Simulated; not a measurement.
# CHSe (quartet): PBE, BLYP, r2SCAN, B97M-V, PBE0, B3LYP over vertical spin and charge gaps, def2-QZVPP

Aim: run CHSe (quartet) with these functionals over vertical spin and charge gaps, and hold them against the top wave-function level at the same points.

Program: an electronic-structure code, Gaussian basis. Level of theory: def2-QZVPP, all electrons in the functionals. These are calculated values, not measurements.

To be run: PBE, BLYP, r2SCAN, B97M-V, PBE0, B3LYP, at charge 0, quartet; charge 0, doublet; charge 0, sextet; charge 1, triplet; charge 1, quintet.

10 further runs of the same task are left out: 10 set aside as unsound or not needed.

**1. What is computed**

The geometry is a PBE0/def2-TZVP stationary point (not a proven minimum). No spin-orbit coupling is included. The filled d shell of Se may be among the frozen orbitals whatever the setting's name suggests; the logs give the count.

3 atoms, charge 0, spin multiplicity 4.

Atoms are counted from 1 here; the program's logs count them from 0.

Bond lengths: C1–Se2 1.845 Å, Se2–H3 1.480 Å. Angles: C1–Se2–H3 96.5°.

As a file:

```xyz
3
charge 0, multiplicity 4
C     0.0000    0.0499    1.6049
Se    0.0000   -0.0259   -0.2382
H     0.0000    1.4365   -0.4652
```

No dispersion term is added; B97M-V holds VV10 nonlocal correlation. B3LYP takes the VWN-RPA correlation.

The geometry shown and the zero of energy belong to the point charge 0, quartet. The yardstick, RCCSD(T), and other wave-function levels (R restricted, U unrestricted, valence and pair active spaces) come from earlier runs.

**2. PBE, charge 0, quartet**

in.yaml

```yaml
crystal:
  periodic: [false, false, false]
  atoms:
    - {symbol: C, position_ang: [0.000000, 0.049902, 1.604900]}
    - {symbol: Se, position_ang: [0.000000, -0.025927, -0.238184]}
    - {symbol: H, position_ang: [0.000000, 1.436465, -0.465228]}
basis:
  gaussian: {orbitals: "def2-QZVPP.json"}
magnetization: {spin_polarized: true, initial_magnetization: 3}
hamiltonian: {xc: {name: PBE}}
output: {orbitals: {seedname: orbitals}}
```

Started as:

```
dft run in.yaml --threads 1 --pin off --events-out ev --progress --plain --max-ram 2393MiB
```

Output (excerpt; [...] marks lines left out):

```text
Functional definition: PBE
  name "PBE"
  cite "Perdew, Burke & Ernzerhof, Phys. Rev. Lett. 77, 3865 (1996) doi:10.1103/PhysRevLett.77.3865"
  parent pbe
[...]
729 factors; their error is unknown
[...]
mean field -66386.97662498 eV, -2439.6763922592 hartree, gradient 3.0e-5 eV, S^2 3.755269; 4 other end points of the search recorded, 0 dependent functions left out
reference -66386.97665978 eV, -2439.6763935380 hartree; 22, 19 occupied and 154, 157 virtual orbitals, 729 factors
Total energy: -66386.97665978 eV, -2439.6763935380 hartree
```

It took 11 s on 1 thread of Arm Neoverse V2, shared host; peak memory 0.29 GiB.

From the report: ⟨S²⟩ of the determinant 3.755 (pure quartet: 3.75).

**3. PBE, charge 0, doublet**

in.yaml, as its differences from that of step 2:

```diff
@@ -8,3 +8,3 @@
   gaussian: {orbitals: "def2-QZVPP.json"}
-magnetization: {spin_polarized: true, initial_magnetization: 3}
+magnetization: {spin_polarized: true, initial_magnetization: 1}
 hamiltonian: {xc: {name: PBE}}
```

Same command.

Output (excerpt; [...] marks lines left out):

```text
Functional definition: PBE
  name "PBE"
  cite "Perdew, Burke & Ernzerhof, Phys. Rev. Lett. 77, 3865 (1996) doi:10.1103/PhysRevLett.77.3865"
  parent pbe
[...]
729 factors; their error is unknown
[...]
mean field -66389.07605092 eV, -2439.7535447393 hartree, gradient 3.6e-5 eV, S^2 0.758271; 3 other end points of the search recorded, 0 dependent functions left out
reference -66389.07608255 eV, -2439.7535459017 hartree; 21, 20 occupied and 155, 156 virtual orbitals, 729 factors
Total energy: -66389.07608255 eV, -2439.7535459017 hartree
```

It took 10 s on 1 thread of Arm Neoverse V2, shared host; peak memory 0.29 GiB.

From the report: ⟨S²⟩ of the determinant 0.758 (pure doublet: 0.75).

From charge 0, quartet: -2.099 eV.

**4. PBE, charge 0, sextet**

in.yaml, as its differences from that of step 3:

```diff
@@ -8,3 +8,3 @@
   gaussian: {orbitals: "def2-QZVPP.json"}
-magnetization: {spin_polarized: true, initial_magnetization: 1}
+magnetization: {spin_polarized: true, initial_magnetization: 5}
 hamiltonian: {xc: {name: PBE}}
```

Same command.

Output (excerpt; [...] marks lines left out):

```text
Functional definition: PBE
  name "PBE"
  cite "Perdew, Burke & Ernzerhof, Phys. Rev. Lett. 77, 3865 (1996) doi:10.1103/PhysRevLett.77.3865"
  parent pbe
[...]
729 factors; their error is unknown
[...]
mean field -66381.47022364 eV, -2439.4740357422 hartree, gradient 3.7e-5 eV, S^2 8.753766; 3 other end points of the search recorded, 0 dependent functions left out
reference -66381.47025898 eV, -2439.4740370408 hartree; 23, 18 occupied and 153, 158 virtual orbitals, 729 factors
Total energy: -66381.47025898 eV, -2439.4740370408 hartree
```

It took 7.5 s on 1 thread of Arm Neoverse V2, shared host.

From the report: ⟨S²⟩ of the determinant 8.754 (pure sextet: 8.75).

From charge 0, quartet: +5.506 eV.

**5. PBE, charge 1, triplet**

in.yaml, as its differences from that of step 4:

```diff
@@ -8,3 +8,4 @@
   gaussian: {orbitals: "def2-QZVPP.json"}
-magnetization: {spin_polarized: true, initial_magnetization: 5}
+total_charge: 1
+magnetization: {spin_polarized: true, initial_magnetization: 2}
 hamiltonian: {xc: {name: PBE}}
```

The command is unchanged.

Output (excerpt; [...] marks lines left out):

```text
Functional definition: PBE
  name "PBE"
  cite "Perdew, Burke & Ernzerhof, Phys. Rev. Lett. 77, 3865 (1996) doi:10.1103/PhysRevLett.77.3865"
  parent pbe
[...]
729 factors; their error is unknown
[...]
mean field -66378.82223486 eV, -2439.3767239494 hartree, gradient 2.0e-5 eV, S^2 2.065374; 6 other end points of the search recorded, 0 dependent functions left out
reference -66378.82227176 eV, -2439.3767253054 hartree; 21, 19 occupied and 155, 157 virtual orbitals, 729 factors
Total energy: -66378.82227176 eV, -2439.3767253054 hartree
```

It took 14 s on 1 thread of Arm Neoverse V2, shared host; peak memory 0.29 GiB.

From the report: ⟨S²⟩ of the determinant 2.065 (pure triplet: 2.00).

From charge 0, quartet: +8.154 eV.

**6. PBE, charge 1, quintet**

in.yaml, as its differences from that of step 5:

```diff
@@ -9,3 +9,3 @@
 total_charge: 1
-magnetization: {spin_polarized: true, initial_magnetization: 2}
+magnetization: {spin_polarized: true, initial_magnetization: 4}
 hamiltonian: {xc: {name: PBE}}
```

Launched as before.

Output (excerpt; [...] marks lines left out):

```text
Functional definition: PBE
  name "PBE"
  cite "Perdew, Burke & Ernzerhof, Phys. Rev. Lett. 77, 3865 (1996) doi:10.1103/PhysRevLett.77.3865"
  parent pbe
[...]
729 factors; their error is unknown
[...]
mean field -66376.46576568 eV, -2439.2901253041 hartree, gradient 1.2e-5 eV, S^2 6.003708; 0 other end points of the search recorded, 0 dependent functions left out
reference -66376.46580678 eV, -2439.2901268149 hartree; 22, 18 occupied and 154, 158 virtual orbitals, 729 factors
Total energy: -66376.46580678 eV, -2439.2901268149 hartree
```

Wall time 3.4 s (1 thread of Arm Neoverse V2, shared host).

From the report: ⟨S²⟩ of the determinant 6.004 (pure quintet: 6.00).

From charge 0, quartet: +10.511 eV.

**7. BLYP, charge 0, quartet**

in.yaml, as its differences from that of step 6:

```diff
@@ -8,5 +8,3 @@
   gaussian: {orbitals: "def2-QZVPP.json"}
-total_charge: 1
-magnetization: {spin_polarized: true, initial_magnetization: 4}
-hamiltonian: {xc: {name: PBE}}
-output: {orbitals: {seedname: orbitals}}
+magnetization: {spin_polarized: true, initial_magnetization: 3}
+hamiltonian: {xc: {name: BLYP}}
```

Launched as before.

Output (excerpt; [...] marks lines left out):

```text
Functional definition: BLYP
  name "BLYP"
  cite "Becke, Phys. Rev. A 38, 3098 (1988) doi:10.1103/PhysRevA.38.3098"
  cite "Lee, Yang & Parr, Phys. Rev. B 37, 785 (1988) doi:10.1103/PhysRevB.37.785"
[...]
729 factors; their error is unknown
[...]
mean field -66398.82319871 eV, -2440.1117458138 hartree, gradient 3.0e-5 eV, S^2 3.755264; 4 other end points of the search recorded, 0 dependent functions left out
reference -66398.82346288 eV, -2440.1117555220 hartree; 22, 19 occupied and 154, 157 virtual orbitals, 729 factors
Total energy: -66398.82346288 eV, -2440.1117555220 hartree
```

Run time: 11 s. Hardware: 1 thread of Arm Neoverse V2, shared host; peak memory 0.29 GiB.

From the report: ⟨S²⟩ of the determinant 3.755 (pure quartet: 3.75).

**8. BLYP, charge 0, doublet**

in.yaml, as its differences from that of step 7:

```diff
@@ -8,3 +8,3 @@
   gaussian: {orbitals: "def2-QZVPP.json"}
-magnetization: {spin_polarized: true, initial_magnetization: 3}
+magnetization: {spin_polarized: true, initial_magnetization: 1}
 hamiltonian: {xc: {name: BLYP}}
```

Same command.

Output (excerpt; [...] marks lines left out):

```text
Functional definition: BLYP
  name "BLYP"
  cite "Becke, Phys. Rev. A 38, 3098 (1988) doi:10.1103/PhysRevA.38.3098"
  cite "Lee, Yang & Parr, Phys. Rev. B 37, 785 (1988) doi:10.1103/PhysRevB.37.785"
[...]
729 factors; their error is unknown
[...]
mean field -66401.11310230 eV, -2440.1958982186 hartree, gradient 1.6e-5 eV, S^2 0.756713; 3 other end points of the search recorded, 0 dependent functions left out
reference -66401.11335847 eV, -2440.1959076325 hartree; 21, 20 occupied and 155, 156 virtual orbitals, 729 factors
Total energy: -66401.11335847 eV, -2440.1959076325 hartree
```

Run time: 8 s. Hardware: 1 thread of Arm Neoverse V2, shared host; peak memory 0.29 GiB.

From the report: ⟨S²⟩ of the determinant 0.757 (pure doublet: 0.75).

From charge 0, quartet: -2.290 eV.

**9. BLYP, charge 0, sextet**

in.yaml, as its differences from that of step 8:

```diff
@@ -8,3 +8,3 @@
   gaussian: {orbitals: "def2-QZVPP.json"}
-magnetization: {spin_polarized: true, initial_magnetization: 1}
+magnetization: {spin_polarized: true, initial_magnetization: 5}
 hamiltonian: {xc: {name: BLYP}}
```

Same command.

Output (excerpt; [...] marks lines left out):

```text
Functional definition: BLYP
  name "BLYP"
  cite "Becke, Phys. Rev. A 38, 3098 (1988) doi:10.1103/PhysRevA.38.3098"
  cite "Lee, Yang & Parr, Phys. Rev. B 37, 785 (1988) doi:10.1103/PhysRevB.37.785"
[...]
729 factors; their error is unknown
[...]
mean field -66393.19329987 eV, -2439.9048508476 hartree, gradient 3.9e-5 eV, S^2 8.753710; 3 other end points of the search recorded, 0 dependent functions left out
reference -66393.19355610 eV, -2439.9048602636 hartree; 23, 18 occupied and 153, 158 virtual orbitals, 729 factors
Total energy: -66393.19355610 eV, -2439.9048602636 hartree
```

Wall time 7 s (1 thread of Arm Neoverse V2, shared host).

From the report: ⟨S²⟩ of the determinant 8.754 (pure sextet: 8.75).

From charge 0, quartet: +5.630 eV.

**10. BLYP, charge 1, triplet**

in.yaml, as its differences from that of step 9:

```diff
@@ -8,3 +8,4 @@
   gaussian: {orbitals: "def2-QZVPP.json"}
-magnetization: {spin_polarized: true, initial_magnetization: 5}
+total_charge: 1
+magnetization: {spin_polarized: true, initial_magnetization: 2}
 hamiltonian: {xc: {name: BLYP}}
```

The command is unchanged.

Output (excerpt; [...] marks lines left out):

```text
Functional definition: BLYP
  name "BLYP"
  cite "Becke, Phys. Rev. A 38, 3098 (1988) doi:10.1103/PhysRevA.38.3098"
  cite "Lee, Yang & Parr, Phys. Rev. B 37, 785 (1988) doi:10.1103/PhysRevB.37.785"
[...]
729 factors; their error is unknown
[...]
mean field -66390.89612016 eV, -2439.8204310502 hartree, gradient 4.6e-5 eV, S^2 2.038485; 9 other end points of the search recorded, 0 dependent functions left out
reference -66390.89638608 eV, -2439.8204408227 hartree; 21, 19 occupied and 155, 157 virtual orbitals, 729 factors
Total energy: -66390.89638608 eV, -2439.8204408227 hartree
```

Run time: 28 s. Hardware: 1 thread of Arm Neoverse V2, shared host; peak memory 0.34 GiB.

From the report: ⟨S²⟩ of the determinant 2.038 (pure triplet: 2.00).

From charge 0, quartet: +7.927 eV.

**11. BLYP, charge 1, quintet**

in.yaml, as its differences from that of step 10:

```diff
@@ -9,3 +9,3 @@
 total_charge: 1
-magnetization: {spin_polarized: true, initial_magnetization: 2}
+magnetization: {spin_polarized: true, initial_magnetization: 4}
 hamiltonian: {xc: {name: BLYP}}
```

Same command.

Output (excerpt; [...] marks lines left out):

```text
Functional definition: BLYP
  name "BLYP"
  cite "Becke, Phys. Rev. A 38, 3098 (1988) doi:10.1103/PhysRevA.38.3098"
  cite "Lee, Yang & Parr, Phys. Rev. B 37, 785 (1988) doi:10.1103/PhysRevB.37.785"
[...]
729 factors; their error is unknown
[...]
mean field -66388.32397528 eV, -2439.7259064692 hartree, gradient 1.3e-5 eV, S^2 6.003266; 0 other end points of the search recorded, 0 dependent functions left out
reference -66388.32425066 eV, -2439.7259165892 hartree; 22, 18 occupied and 154, 158 virtual orbitals, 729 factors
Total energy: -66388.32425066 eV, -2439.7259165892 hartree
```

It took 3.8 s on 1 thread of Arm Neoverse V2, shared host.

From the report: ⟨S²⟩ of the determinant 6.003 (pure quintet: 6.00).

From charge 0, quartet: +10.499 eV.

**12. r2SCAN, charge 0, quartet**

in.yaml, as its differences from that of step 11:

```diff
@@ -8,4 +8,3 @@
   gaussian: {orbitals: "def2-QZVPP.json"}
-total_charge: 1
-magnetization: {spin_polarized: true, initial_magnetization: 4}
-hamiltonian: {xc: {name: BLYP}}
+magnetization: {spin_polarized: true, initial_magnetization: 3}
+hamiltonian: {xc: {name: r2SCAN}}
```

The command is unchanged.

Output (excerpt; [...] marks lines left out):

```text
Functional definition: r2SCAN
  name "r2SCAN"
  cite "Furness, Kaplan, Ning, Perdew & Sun, J. Phys. Chem. Lett. 11, 8208 (2020) doi:10.1021/acs.jpclett.0c02405"
  cite "Furness, Kaplan, Ning, Perdew & Sun, J. Phys. Chem. Lett. 11, 9248 (2020) doi:10.1021/acs.jpclett.0c03077"
  parent r2scan
[...]
729 factors; their error is unknown
[...]
mean field -66397.44859787 eV, -2440.0612301645 hartree, gradient 6.4e-5 eV, S^2 3.760627; 2 other end points of the search recorded, 0 dependent functions left out
reference -66397.44861101 eV, -2440.0612306474 hartree; 22, 19 occupied and 154, 157 virtual orbitals, 729 factors
Total energy: -66397.44861101 eV, -2440.0612306474 hartree
```

Wall time 20 s (1 thread of Arm Neoverse V2, shared host); peak memory 0.33 GiB.

From the report: ⟨S²⟩ of the determinant 3.761 (pure quartet: 3.75).

**13. r2SCAN, charge 0, doublet**

in.yaml, as its differences from that of step 12:

```diff
@@ -8,3 +8,3 @@
   gaussian: {orbitals: "def2-QZVPP.json"}
-magnetization: {spin_polarized: true, initial_magnetization: 3}
+magnetization: {spin_polarized: true, initial_magnetization: 1}
 hamiltonian: {xc: {name: r2SCAN}}
```

The command is unchanged.

Output (excerpt; [...] marks lines left out):

```text
Functional definition: r2SCAN
  name "r2SCAN"
  cite "Furness, Kaplan, Ning, Perdew & Sun, J. Phys. Chem. Lett. 11, 8208 (2020) doi:10.1021/acs.jpclett.0c02405"
  cite "Furness, Kaplan, Ning, Perdew & Sun, J. Phys. Chem. Lett. 11, 9248 (2020) doi:10.1021/acs.jpclett.0c03077"
  parent r2scan
[...]
729 factors; their error is unknown
[...]
mean field -66399.21018596 eV, -2440.1259673329 hartree, gradient 2.8e-5 eV, S^2 0.760114; 1 other end points of the search recorded, 0 dependent functions left out
reference -66399.21019852 eV, -2440.1259677944 hartree; 21, 20 occupied and 155, 156 virtual orbitals, 729 factors
Total energy: -66399.21019852 eV, -2440.1259677944 hartree
```

Wall time 12 s (1 thread of Arm Neoverse V2, shared host); peak memory 0.31 GiB.

From the report: ⟨S²⟩ of the determinant 0.760 (pure doublet: 0.75).

From charge 0, quartet: -1.762 eV.

**14. r2SCAN, charge 0, sextet**

in.yaml, as its differences from that of step 13:

```diff
@@ -8,3 +8,3 @@
   gaussian: {orbitals: "def2-QZVPP.json"}
-magnetization: {spin_polarized: true, initial_magnetization: 1}
+magnetization: {spin_polarized: true, initial_magnetization: 5}
 hamiltonian: {xc: {name: r2SCAN}}
```

The command is unchanged.

Output (excerpt; [...] marks lines left out):

```text
Functional definition: r2SCAN
  name "r2SCAN"
  cite "Furness, Kaplan, Ning, Perdew & Sun, J. Phys. Chem. Lett. 11, 8208 (2020) doi:10.1021/acs.jpclett.0c02405"
  cite "Furness, Kaplan, Ning, Perdew & Sun, J. Phys. Chem. Lett. 11, 9248 (2020) doi:10.1021/acs.jpclett.0c03077"
  parent r2scan
[...]
729 factors; their error is unknown
[...]
mean field -66391.96086452 eV, -2439.8595596838 hartree, gradient 5.6e-5 eV, S^2 8.759206; 3 other end points of the search recorded, 0 dependent functions left out
reference -66391.96087765 eV, -2439.8595601663 hartree; 23, 18 occupied and 153, 158 virtual orbitals, 729 factors
Total energy: -66391.96087765 eV, -2439.8595601663 hartree
```

Run time: 17 s. Hardware: 1 thread of Arm Neoverse V2, shared host; peak memory 0.32 GiB.

From the report: ⟨S²⟩ of the determinant 8.759 (pure sextet: 8.75).

From charge 0, quartet: +5.488 eV.

**15. r2SCAN, charge 1, triplet**

in.yaml, as its differences from that of step 14:

```diff
@@ -8,3 +8,4 @@
   gaussian: {orbitals: "def2-QZVPP.json"}
-magnetization: {spin_polarized: true, initial_magnetization: 5}
+total_charge: 1
+magnetization: {spin_polarized: true, initial_magnetization: 2}
 hamiltonian: {xc: {name: r2SCAN}}
```

Launched as before.

Output (excerpt; [...] marks lines left out):

```text
Functional definition: r2SCAN
  name "r2SCAN"
  cite "Furness, Kaplan, Ning, Perdew & Sun, J. Phys. Chem. Lett. 11, 8208 (2020) doi:10.1021/acs.jpclett.0c02405"
  cite "Furness, Kaplan, Ning, Perdew & Sun, J. Phys. Chem. Lett. 11, 9248 (2020) doi:10.1021/acs.jpclett.0c03077"
  parent r2scan
[...]
729 factors; their error is unknown
[...]
mean field -66389.07017982 eV, -2439.7533289804 hartree, gradient 7.8e-5 eV, S^2 2.147086; 2 other end points of the search recorded, 0 dependent functions left out
reference -66389.07019321 eV, -2439.7533294726 hartree; 21, 19 occupied and 155, 157 virtual orbitals, 729 factors
Total energy: -66389.07019321 eV, -2439.7533294726 hartree
```

It took 21 s on 1 thread of Arm Neoverse V2, shared host; peak memory 0.33 GiB.

From the report: ⟨S²⟩ of the determinant 2.147 (pure triplet: 2.00).

From charge 0, quartet: +8.378 eV.

**16. r2SCAN, charge 1, quintet**

in.yaml, as its differences from that of step 15:

```diff
@@ -9,3 +9,3 @@
 total_charge: 1
-magnetization: {spin_polarized: true, initial_magnetization: 2}
+magnetization: {spin_polarized: true, initial_magnetization: 4}
 hamiltonian: {xc: {name: r2SCAN}}
```

The command is unchanged.

Output (excerpt; [...] marks lines left out):

```text
Functional definition: r2SCAN
  name "r2SCAN"
  cite "Furness, Kaplan, Ning, Perdew & Sun, J. Phys. Chem. Lett. 11, 8208 (2020) doi:10.1021/acs.jpclett.0c02405"
  cite "Furness, Kaplan, Ning, Perdew & Sun, J. Phys. Chem. Lett. 11, 9248 (2020) doi:10.1021/acs.jpclett.0c03077"
  parent r2scan
[...]
729 factors; their error is unknown
[...]
mean field -66387.02214481 eV, -2439.6780650819 hartree, gradient 3.4e-5 eV, S^2 6.008055; 0 other end points of the search recorded, 0 dependent functions left out
reference -66387.02215941 eV, -2439.6780656185 hartree; 22, 18 occupied and 154, 158 virtual orbitals, 729 factors
Total energy: -66387.02215941 eV, -2439.6780656185 hartree
```

Run time: 9 s. Hardware: 1 thread of Arm Neoverse V2, shared host.

From the report: ⟨S²⟩ of the determinant 6.008 (pure quintet: 6.00).

From charge 0, quartet: +10.426 eV.

**17. B97M-V, charge 0, quartet**

in.yaml, as its differences from that of step 16:

```diff
@@ -8,4 +8,3 @@
   gaussian: {orbitals: "def2-QZVPP.json"}
-total_charge: 1
-magnetization: {spin_polarized: true, initial_magnetization: 4}
-hamiltonian: {xc: {name: r2SCAN}}
+magnetization: {spin_polarized: true, initial_magnetization: 3}
+hamiltonian: {xc: {name: B97M-V}}
```

Launched as before.

Output (excerpt; [...] marks lines left out):

```text
Functional definition: B97M-V
  name "B97M-V"
  cite "Mardirossian & Head-Gordon, J. Chem. Phys. 142, 074111 (2015) doi:10.1063/1.4907719"
  cite "Becke, J. Chem. Phys. 107, 8554 (1997) doi:10.1063/1.475007"
  cite "Vydrov & Van Voorhis, J. Chem. Phys. 133, 244103 (2010) doi:10.1063/1.3521275"
  # Of w^i u^j: cxij and so on, Table III.
[...]
  gx(w, u) = cx00 + cx01*u + cx02*u^2 + (cx10 + cx11*u)*w
[...]
  gos(w, u) = cos00 + cos01*u + cos03*u^3 + cos10*w + cos32*w^3*u^2
[...]
      + integral(e_c_pw_mod_opposite_spin*gos(b97_w_opposite, b97_u_opposite)) + vv10(b, c)
729 factors; their error is unknown
[...]
mean field -66386.20605781 eV, -2439.6480744377 hartree, gradient 2.7e-5 eV, S^2 3.759556; 2 other end points of the search recorded, 0 dependent functions left out
reference -66386.20610735 eV, -2439.6480762584 hartree; 22, 19 occupied and 154, 157 virtual orbitals, 729 factors
Total energy: -66386.20610735 eV, -2439.6480762584 hartree
```

Wall time 35 s (1 thread of Arm Neoverse V2, shared host); peak memory 0.37 GiB.

From the report: ⟨S²⟩ of the determinant 3.760 (pure quartet: 3.75).

**18. B97M-V, charge 0, doublet**

in.yaml, as its differences from that of step 17:

```diff
@@ -8,3 +8,3 @@
   gaussian: {orbitals: "def2-QZVPP.json"}
-magnetization: {spin_polarized: true, initial_magnetization: 3}
+magnetization: {spin_polarized: true, initial_magnetization: 1}
 hamiltonian: {xc: {name: B97M-V}}
```

Launched as before.

Output (excerpt; [...] marks lines left out):

```text
Functional definition: B97M-V
  name "B97M-V"
  cite "Mardirossian & Head-Gordon, J. Chem. Phys. 142, 074111 (2015) doi:10.1063/1.4907719"
  cite "Becke, J. Chem. Phys. 107, 8554 (1997) doi:10.1063/1.475007"
  cite "Vydrov & Van Voorhis, J. Chem. Phys. 133, 244103 (2010) doi:10.1063/1.3521275"
  # Of w^i u^j: cxij and so on, Table III.
[...]
  gx(w, u) = cx00 + cx01*u + cx02*u^2 + (cx10 + cx11*u)*w
[...]
  gos(w, u) = cos00 + cos01*u + cos03*u^3 + cos10*w + cos32*w^3*u^2
[...]
      + integral(e_c_pw_mod_opposite_spin*gos(b97_w_opposite, b97_u_opposite)) + vv10(b, c)
729 factors; their error is unknown
[...]
mean field -66388.19681463 eV, -2439.7212334017 hartree, gradient 3.6e-5 eV, S^2 0.762796; 2 other end points of the search recorded, 0 dependent functions left out
reference -66388.19686248 eV, -2439.7212351599 hartree; 21, 20 occupied and 155, 156 virtual orbitals, 729 factors
Total energy: -66388.19686248 eV, -2439.7212351599 hartree
```

It took 20 s on 1 thread of Arm Neoverse V2, shared host; peak memory 0.26 GiB.

From the report: ⟨S²⟩ of the determinant 0.763 (pure doublet: 0.75).

From charge 0, quartet: -1.991 eV.

(Part 1 of 2 ends here.)
